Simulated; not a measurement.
# NbC: response to strain

NbC is deformed so: equal xx and yy strain of +1 %. What stress and forces result, by LAPW, PAW and all-electron datasets made for the crystal?

Computed with an electronic-structure code (DFT PBEsol, scalar-relativistic, unless a step's input says otherwise).

## Step 1: The system as given

It takes space group Fm-3m (No. 225, cubic). Conventional cell: a = 4.400 Å, b = 4.400 Å, c = 4.400 Å, α = 90.00°, β = 90.00°, γ = 90.00°. Nb (site symmetry m-3m) is surrounded by 6 C at 2.20 Å. C (site symmetry m-3m) has 6 Nb at 2.20 Å as nearest neighbours.

Structure file:

```cif
data_structure
_symmetry_space_group_name_H-M 'Fm-3m'
_symmetry_Int_Tables_number 225
_cell_length_a 4.4000
_cell_length_b 4.4000
_cell_length_c 4.4000
_cell_angle_alpha 90.000
_cell_angle_beta 90.000
_cell_angle_gamma 90.000
_cell_volume 85.18
loop_
_atom_site_label
_atom_site_type_symbol
_atom_site_symmetry_multiplicity
_atom_site_Wyckoff_symbol
_atom_site_fract_x
_atom_site_fract_y
_atom_site_fract_z
_atom_site_occupancy
Nb1 Nb 4 a 0.00000 0.00000 0.00000 1
C1 C 4 b 0.50000 0.00000 0.00000 1
```

The file gives the conventional cell by its symmetry; the runs use the cell typed in the input.

Atoms are numbered in the order of the input: Nb1, C2.

## Step 2: The deformed structure

Space group Fm-3m before, I4/mmm after.

## Step 3: LAPW, all electrons

input.yaml

```yaml
crystal:
  lattice:
    - [0.0, 2.222, 2.2]
    - [2.222, 0.0, 2.2]
    - [2.222, 2.222, 0.0]
  atoms:
    - { symbol: Nb, position: [0.0, 0.0, 0.0] }
    - { symbol: C, position: [0.5, 0.5, 0.5] }
kpoints:
  mp_grid: { grid: [14, 14, 14] }
  band_path:
    path:
      - [0.0, 0.0, 0.0]
      - [0.0, 0.5, 0.5]
      - [0.25, 0.75, 0.5]
      - [0.0, 0.5, 0.0]
      - [0.0, 0.0, 0.0]
      - [0.5, 0.5, 0.0]
      - [0.3775125, 0.6224875, 0.0]
      - [-0.3775125, 0.3775125, 0.0]
      - [0.0, 0.0, 0.0]
    npoints: 5
scf:
  occupations: { method: fermi_dirac, width: 0.05 }
hamiltonian:
  xc: pbesol
  pseudopotentials: { kind: all_electron, lapw: { basis_error: 0.001 } }
output:
  forces: true
  stress: true
  eigenvalues: true
```

Command:

```
$ dft run input.yaml --threads 1 --pin off --max-ram 3072MiB --backend cpu --events-out ev --progress --plain --runs-dir out
```

The program printed:

```text
LAPW: plane waves up to 8.829 Å⁻¹, error target 1.0e-3 eV per atom; small_component_spin mean_spin; C in spheres of 0.966 Å, 6 of its electrons in bands, Dirac shells []; Nb in spheres of 1.234 Å, 31 of its electrons in bands, Dirac shells []
Engine: dft
Pseudopotentials: kind: all_electron
Pseudopotential: Nb, LAPW, valence charge 31, Koelling and Harmon's equation, gaussian nucleus
Pseudopotential: C, LAPW, valence charge 6, Koelling and Harmon's equation, gaussian nucleus
Functional definition: PBEsol
  exchange = pbesol_x
  correlation = pbesol_c
Crystal: 2 atoms, lattice volume = 21.724 Å³
Basis set: ecut = 296.98175266292225 eV, 259 PW (Γ), exchange–correlation at level 2
Bands: 23, of which v1, the nominal top of the filled ones, is band 19 counted from 1 (18 counted from 0)
Symmetry: 16 space group operations
Space group: I4/mmm (ITA 139), of the structure as read, at distance tolerance 2.8e-5 Å
k-points: 244 of 2744
Non-local potential: Nb, projectors of the file, none
Non-local potential: C, projectors of the file, none
Initial density: superposition of atomic densities (chi_scale 0.1, normalization cell, long waves kept (reshape's long-wave potential 0.00 eV rms))
Initial wavefunctions: plane waves of lowest kinetic energy (no species holds an atomic orbital)
Functional: x = pbesol(κ = 0.804, μ = 0.12345679012345678), c = pbesol(β = 0.046)
iter 1 solved again at ethr=2.44e-2 eV; its pass at ethr=1.00e-1 eV (dr2=9.01e0 eV) is discarded
SCF iter   1: F=—  HF=-104926.346226 eV  |F-HF|=—  |Δ(HF+E_count)|=         —  Δρ=1.79e-1  dr2=9.01e0  ethr=2.44e-2  ⟨swp⟩=2.0  Hψ=35739  notcnv=0
preconditioner: auto → Kerker (q_TF=auto, 2.982 Å⁻¹)  [metal: Δε(μ)=0.012 eV  Ē_g=20.306 eV  σ=0.050 eV  W_gap=0.06  n_scr=14 (ndim 8)  ℏωp=30.9 eV  f_vac=0.000  D(μ)=0.87/eV (n_scr^D=8)]
iter 2 solved again at ethr=5.67e-4 eV; its pass at ethr=2.43e-2 eV (dr2=2.10e-1 eV) is discarded
SCF iter   2: F=—  HF=-104922.822484 eV  |F-HF|=—  |Δ(HF+E_count)|=    3.52e0  Δρ=3.15e-2  dr2=2.10e-1  ethr=5.67e-4  ⟨swp⟩=2.0  Hψ=62267  notcnv=0
automatic band count: the SCF goes on with 27 bands, as 23 were too few: the levels above may hold too much charge
SCF iter   3: F=—  HF=-104922.810852 eV  |F-HF|=—  |Δ(HF+E_count)|=         —  Δρ=3.49e-2  dr2=3.63e-1  ethr=5.67e-4  ⟨swp⟩=2.0  Hψ=20188  notcnv=0
the basis was enlarged: its passes take 135.4 KiB over the memory plan, 1 of 1 planned eigensolver slots
SCF iter   4: F=—  HF=-104922.771415 eV  |F-HF|=—  |Δ(HF+E_count)|=   3.94e-2  Δρ=5.77e-3  dr2=4.61e-3  ethr=5.67e-4  ⟨swp⟩=2.0  Hψ=19256  notcnv=0
SCF iter   5: F=—  HF=-104922.765722 eV  |F-HF|=—  |Δ(HF+E_count)|=   5.69e-3  Δρ=2.54e-3  dr2=1.45e-3  ethr=1.25e-5  ⟨swp⟩=2.0  Hψ=18247  notcnv=0
SCF iter   6: F=—  HF=-104922.765308 eV  |F-HF|=—  |Δ(HF+E_count)|=   4.13e-4  Δρ=1.14e-3  dr2=3.52e-4  ethr=3.92e-6  ⟨swp⟩=2.0  Hψ=18245  notcnv=0
SCF iter   7: F=—  HF=-104922.765248 eV  |F-HF|=—  |Δ(HF+E_count)|=   6.05e-5  Δρ=3.05e-4  dr2=2.04e-5  ethr=9.51e-7  ⟨swp⟩=2.0  Hψ=18245  notcnv=0
SCF iter   8: F=—  HF=-104922.765238 eV  |F-HF|=—  |Δ(HF+E_count)|=   9.35e-6  Δρ=6.43e-5  dr2=9.40e-7  ethr=5.50e-8  ⟨swp⟩=2.0  Hψ=18245  notcnv=0
SCF iter   9: F=—  HF=-104922.765238 eV  |F-HF|=—  |Δ(HF+E_count)|=   4.45e-7  Δρ=2.68e-5  dr2=1.85e-7  ethr=2.54e-9  ⟨swp⟩=2.0  Hψ=18245  notcnv=0
SCF iter  10: F=-104922.765238 eV  HF=-104922.765238 eV  |F-HF|=4.61e-9  |Δ(HF+E_count)|=   5.06e-8  Δρ=6.19e-6  dr2=8.70e-9  ethr=4.99e-10  ⟨swp⟩=2.0  Hψ=18245  notcnv=0
SCF 1 converged in 10 iterations: F = -104922.765238 eV  dr2 = 8.70e-9
NSCF: frozen V_eff on 41 k-points
SCF converged after 10 iterations
Free energy (F): -104922.765238 eV
Harris-Foulkes:  -104922.765238 eV  (|F-HF|=4.61e-9)
Internal energy: -104922.759577 eV  (E = F + TS)
E sigma→0 (E₀):  -104922.762407 eV
Entropy (-TS):   -0.005661 eV (-2.830 meV/atom)
Fermi energy:    21.172789 eV
--- Per-component energies (eV) ---
  E_band       = -4964.765528
  E_kinetic    = 108504.391957
  E_xc         = -3326.186657
  E_electrostatic = -210100.964877  (all electrons and nuclei)
  E_smearing   = -0.005661  (= −TS)
  E_closure    = 0.000000  (closes the sum)
  E_atoms      = -104900.971647  (free atoms, spherical and without spin; not in F)
  Σ components = -104922.765238   (vs F -104922.765238, Δ=0.00e0)
  Basis errors (estimates in eV, not in F): energy 3.8e-4 per atom: plane waves 3.4e-4 (2.0e-4 summed), levels above the bands 4.9e-146, relativity 1.1e-8, radial functions 4.0e-5, core shells 7.6e-13; eigenvalues (radial functions only) 3.8e-5; not estimated: angular momenta, meshes, grids; target (lapw.basis_error) 1.0e-3; muffin-tin radii C 0.966 Å, Nb 1.234 Å
--- Forces (eV/Å), atoms counted from 1 ---
  atom   1  Nb     0.00000000     0.00000000    -0.00000000
  atom   2  C      0.00000000     0.00000000     0.00000000
  max |Σ_I F_I| component: 3.94e-30 eV/Å
--- Stress (GPa, compression-positive) ---
        2.506405       0.000000       0.000000
        0.000000       2.506405       0.000000
        0.000000       0.000000       8.820624
  P = ⅓ Tr σ = 4.6111 GPa (46.111 kbar)
--- Band table (eV; the first three rows and the last of 244) ---
  k-point 0: bands = ["-414.2397", "-322.3789", "-322.3789", "-322.3750", "-243.2737", "-172.2448", "-172.2423", "-172.2422", "-172.2422", "-172.2382", "-34.4402", "-10.1667", "-10.1667", "-10.1661", "7.5600", "19.7016", "19.7016", "19.8132", "20.8627", "20.8627", "20.9240", "21.4332", "21.5417", "29.0733", "30.9843", "43.6811", "43.9157"]
  k-point 1: bands = ["-414.2397", "-322.3789", "-322.3789", "-322.3750", "-243.2737", "-172.2448", "-172.2423", "-172.2422", "-172.2422", "-172.2382", "-34.4342", "-10.2166", "-10.1716", "-10.1705", "7.6960", "19.1510", "19.4483", "19.5279", "20.2295", "20.2689", "21.2156", "22.5879", "22.6928", "29.3097", "31.3140", "42.7060", "43.1985"]
  k-point 2: bands = ["-414.2397", "-322.3789", "-322.3789", "-322.3750", "-243.2737", "-172.2448", "-172.2423", "-172.2422", "-172.2422", "-172.2382", "-34.4172", "-10.3548", "-10.1854", "-10.1822", "8.0873", "18.0832", "18.4882", "18.5472", "20.4388", "20.4737", "21.6487", "24.1238", "24.2463", "29.8883", "32.1905", "40.9020", "41.6235"]
  k-point 243: bands = ["-414.2397", "-322.3789", "-322.3789", "-322.3750", "-243.2737", "-172.2448", "-172.2423", "-172.2422", "-172.2422", "-172.2382", "-34.2728", "-10.9938", "-10.4972", "-10.4972", "8.8822", "16.7377", "17.3548", "19.7698", "19.7698", "23.2198", "24.5257", "24.5257", "28.0708", "31.4353", "33.3216", "39.3046", "39.5144"]
```

It took 29 s on 1 thread of AMD EPYC 9R45 (Zen 5), shared host; peak memory 0.69 GiB.

Result: pressure 4.61 GPa; no gap.

## Step 4: PAW on the default files

input.yaml

```yaml
crystal:
  lattice:
    - [0.0, 2.222, 2.2]
    - [2.222, 0.0, 2.2]
    - [2.222, 2.222, 0.0]
  atoms:
    - { symbol: Nb, position: [0.0, 0.0, 0.0] }
    - { symbol: C, position: [0.5, 0.5, 0.5] }
kpoints:
  mp_grid: { grid: [14, 14, 14] }
scf:
  occupations: { method: fermi_dirac, width: 0.05 }
hamiltonian:
  xc: pbesol
  pseudopotentials: { kind: paw }
output:
  forces: true
  stress: true
  eigenvalues: true
  efg: { contact_densities: true }
  write_density: true
  write_potential: true
  elf: true
  volumetric_format: npy
```

Command:

```
$ dft run input.yaml --threads 1 --pin off --max-ram 3072MiB --backend cpu --events-out ev --progress --plain --runs-dir out
```

The program printed:

```text
Nb: output.efg is read without spin–orbit coupling, which moves field gradients at and beside such atoms by some per cent and up to a factor of two; PAW files take it under magnetization.noncollinear and magnetization.spin_orbit
[... 1 set-up line as earlier in the session ...]
Pseudopotentials: kind: paw
Pseudopotential: Nb, paw, valence charge 13, recommended cutoff 420 eV (normal)
Pseudopotential: C, paw, valence charge 4, recommended cutoff 420 eV (normal)
[... 3 set-up lines as earlier in the session ...]
Crystal: 2 atoms, lattice volume = 21.724 Å³
Basis set: ecut = 420 eV, 411 PW (Γ), exchange–correlation on 48×48×48 points (8 copies of the dense FFT grid, shifted against one another)
Bands: 13, of which v1, the nominal top of the filled ones, is band 9 counted from 1 (8 counted from 0)
[... 2 set-up lines as earlier in the session ...]
k-points: 244 of 2744
Non-local potential: Nb, projectors of the file, l = 0: 3, l = 1: 2, l = 2: 2, l = 3: 1
Non-local potential: C, projectors of the file, l = 0: 2, l = 1: 2, l = 2: 1
PAW form: soft (Blöchl's): semilocal exchange-correlation on the pseudo side does not see the compensation charge
PAW frozen core: Nb, regenerated for the run's functional, and the local potential with it (the file was generated under x = pbe(κ = 0.804, μ = 0.2195149727645171), c = pbe(β = 0.06672455060314922))
PAW frozen core: C, regenerated for the run's functional, and the local potential with it (the file was generated under x = pbe(κ = 0.804, μ = 0.2195149727645171), c = pbe(β = 0.06672455060314922))
PAW one-centre angular grid: Nb, 590 points (default); XC on 64 Gauss nodes
PAW one-centre angular grid: C, 110 points (default); XC on 64 Gauss nodes
Initial density: superposition of atomic densities (neutral atoms: chi_scale 0, normalization atom), corrected by the library's trained network
Initial wavefunctions: pseudopotential atomic-orbital guess
[... 1 set-up line as earlier in the session ...]
SCF iter   1: F=—  HF=-4743.384488 eV  |F-HF|=—  |Δ(HF+E_count)|=         —  Δρ=6.00e-3  dr2=7.63e-3  ethr=1.77e-3  ⟨swp⟩=5.0  Hψ=37811  notcnv=0  defer=32
automatic band count: the SCF goes on with 17 bands, as 13 were too few: the levels above may hold too much charge
preconditioner: auto → none  [metal: Δε(μ)=0.006 eV  Ē_g=14.238 eV  σ=0.050 eV  W_gap=0.03  n_scr=8 (ndim 8)  ℏωp=23.9 eV  f_vac=0.000  D(μ)=0.69/eV (n_scr^D=0)  sad-step TF]
SCF iter   2: F=—  HF=-4743.383265 eV  |F-HF|=—  |Δ(HF+E_count)|=   1.22e-3  Δρ=3.96e-3  dr2=3.62e-3  ethr=4.49e-5  ⟨swp⟩=1.0  Hψ=6111  notcnv=0  defer=164
SCF iter   3: F=—  HF=-4743.382395 eV  |F-HF|=—  |Δ(HF+E_count)|=   8.70e-4  Δρ=4.93e-4  dr2=3.61e-5  ethr=2.13e-5  ⟨swp⟩=1.9  Hψ=4053  notcnv=0  defer=164
SCF iter   4: F=—  HF=-4743.382382 eV  |F-HF|=—  |Δ(HF+E_count)|=   1.27e-5  Δρ=1.02e-4  dr2=1.45e-6  ethr=2.13e-7  ⟨swp⟩=2.9  Hψ=5646  notcnv=0  defer=164
iter 5 did not close the SCF: its close was put off for the readings that it lacked (scf_convergence_deferred on its scf_iter line)
SCF iter   5: F=-4743.382382 eV  HF=-4743.382382 eV  |F-HF|=1.49e-8  |Δ(HF+E_count)|=   9.67e-8  Δρ=1.24e-5  dr2=2.28e-8  ethr=8.56e-9  ⟨swp⟩=1.8  Hψ=3910  notcnv=0  defer=164
SCF iter   6: F=-4743.382382 eV  HF=-4743.382382 eV  |F-HF|=3.09e-11  |Δ(HF+E_count)|=   8.37e-9  Δρ=1.25e-6  dr2=1.21e-10  ethr=1.34e-10  ⟨swp⟩=8.2  Hψ=22349  notcnv=0
SCF 1 converged in 6 iterations: F = -4743.382382 eV  dr2 = 1.21e-10
SCF converged after 6 iterations
Free energy (F): -4743.382382 eV
Harris-Foulkes:  -4743.382382 eV  (|F-HF|=3.09e-11)
Internal energy: -4743.376716 eV  (E = F + TS)
E sigma→0 (E₀):  -4743.379549 eV
Entropy (-TS):   -0.005666 eV (-2.833 meV/atom)
Fermi energy:    19.305004 eV
--- Per-component energies (eV) ---
  E_band       = -24.821416
  E_kinetic    = 486.351172
  E_local      = -684.703917  (includes V_loc(G=0)·N_el)
  E_nonlocal   = 145.749768
  E_hartree    = 208.268258
  E_xc         = -224.366190
  E_vxc        = -274.727650  (∫ρ·V_xc dr)
  E_paw        = -3111.944379  (= ΣΔE_a)
  E_vpaw       = -114.027167  (= ΣTr[D̂ρ^β])
  E_aug_tail   = 0.000013  (compensation charges beyond the density's cutoff)
  E_ewald      = -1562.941252
  E_core_change = 0.209809  (= ΣΔE_core)
  E_smearing   = -0.005666  (= −TS)
  E_closure    = 0.000000  (closes the sum)
  Σ components = -4743.382382   (vs F -4743.382382, Δ=0.00e0)
--- Forces (eV/Å), atoms counted from 1 ---
  atom   1  Nb     0.00000000     0.00000000    -0.00000000
  atom   2  C      0.00000000     0.00000000     0.00000000
  max |Σ_I F_I| component: 6.31e-30 eV/Å
--- Stress (GPa, compression-positive) ---
        2.554263       0.000000       0.000000
        0.000000       2.554263       0.000000
        0.000000      -0.000000       8.874174
  P = ⅓ Tr σ = 4.6609 GPa (46.609 kbar)
--- PAW observables at the nuclei: V_zz in 10²¹ V/m², potentials from the cell's mean, atoms counted from 1 ---
  atom   1  Nb V_zz =    -1.883964   η = 0.0000   by run symmetry: allowed
            electrostatic potential = -6145.076197 V   contact ρ = 540033.117355 e/Å³
  atom   2  C  V_zz =    -0.154697   η = 0.0000   by run symmetry: allowed
            electrostatic potential = -426.868752 V   contact ρ = 862.141255 e/Å³
--- Band table (eV; the first three rows and the last of 244) ---
  k-point 0: bands = ["-36.3074", "-12.0380", "-12.0380", "-12.0375", "5.6920", "17.8344", "17.8344", "17.9459", "18.9964", "18.9964", "19.0577", "19.5678", "19.6764", "27.1917", "29.1128", "41.8081", "42.0428"]
  k-point 1: bands = ["-36.3014", "-12.0879", "-12.0429", "-12.0419", "5.8281", "17.2837", "17.5815", "17.6610", "18.3630", "18.4023", "19.3488", "20.7220", "20.8269", "27.4285", "29.4423", "40.8322", "41.3260"]
  k-point 2: bands = ["-36.2845", "-12.2261", "-12.0566", "-12.0535", "6.2196", "16.2159", "16.6213", "16.6804", "18.5716", "18.6065", "19.7819", "22.2574", "22.3800", "28.0080", "30.3184", "39.0275", "39.7517"]
  k-point 243: bands = ["-36.1398", "-12.8648", "-12.3683", "-12.3683", "7.0157", "14.8720", "15.4867", "17.9018", "17.9018", "21.3536", "22.6560", "22.6560", "26.1994", "29.5657", "31.4517", "37.4330", "37.6411"]
```

Wall time 4.2 s (1 thread of AMD EPYC 9R45 (Zen 5), shared host); peak memory 0.47 GiB.

Read from it: pressure 4.66 GPa; no gap; Vzz Nb1 -1.88 (η = 0.00), C2 -0.15 (η = 0.00) (10²¹ V/m²).

The fields are shown in the conventional cell of this run's space group, carried over from its grid by interpolation.

Density in a lattice plane of the grid's cell (edges 3.14 and 4.40 Å, at 0.000 of the third edge), which holds Nb and C.

Values in e/Å³, 12 rows by 8 columns:
```
5.03 4.02 1.10 0.27 0.21 0.27 1.10 4.02
2.22 1.43 0.44 0.20 0.17 0.20 0.44 1.43
0.66 0.50 0.28 0.18 0.15 0.18 0.28 0.50
0.92 0.71 0.38 0.21 0.17 0.21 0.38 0.71
1.64 1.31 0.60 0.29 0.21 0.29 0.60 1.31
1.68 1.62 0.75 0.33 0.24 0.33 0.75 1.62
1.64 1.31 0.60 0.29 0.21 0.29 0.60 1.31
0.92 0.71 0.38 0.21 0.17 0.21 0.38 0.71
0.66 0.50 0.28 0.18 0.15 0.18 0.28 0.50
2.22 1.43 0.44 0.20 0.17 0.20 0.44 1.43
5.03 4.02 1.10 0.27 0.21 0.27 1.10 4.02
4.21 5.11 1.66 0.33 0.24 0.33 1.66 5.11
```
Columns run along the first of these edges and rows up along the second, over one cell in 8 and 12 even steps from the bottom left corner. Atoms in the plane (fractional): Nb at (0.00, 0.00), C at (0.00, 0.50).

ELF in the same plane.

Values, 12 rows by 8 columns:
```
0.61 0.77 0.48 0.13 0.23 0.13 0.48 0.77
0.63 0.51 0.18 0.13 0.19 0.13 0.18 0.51
0.30 0.27 0.24 0.19 0.17 0.19 0.24 0.27
0.72 0.71 0.59 0.32 0.19 0.32 0.59 0.71
0.45 0.71 0.75 0.42 0.23 0.42 0.75 0.71
0.01 0.50 0.77 0.46 0.25 0.46 0.77 0.50
0.45 0.71 0.75 0.42 0.23 0.42 0.75 0.71
0.72 0.71 0.59 0.32 0.19 0.32 0.59 0.71
0.30 0.27 0.24 0.19 0.17 0.19 0.24 0.27
0.63 0.51 0.18 0.13 0.19 0.13 0.18 0.51
0.61 0.77 0.48 0.13 0.23 0.13 0.48 0.77
0.04 0.68 0.63 0.15 0.25 0.15 0.63 0.68
```
Columns run along the first of these edges and rows up along the second, over one cell in 8 and 12 even steps from the bottom left corner. Atoms in the plane (fractional): Nb at (0.00, 0.00), C at (0.00, 0.50).

Both are smooth fields of the valence electrons: close to the nuclei they are not physical.

Maxima of ELF outside the ion cores: 0.78 in the shell around C, 0.7 Å from C.

(Part 1 of 2 ends here.)
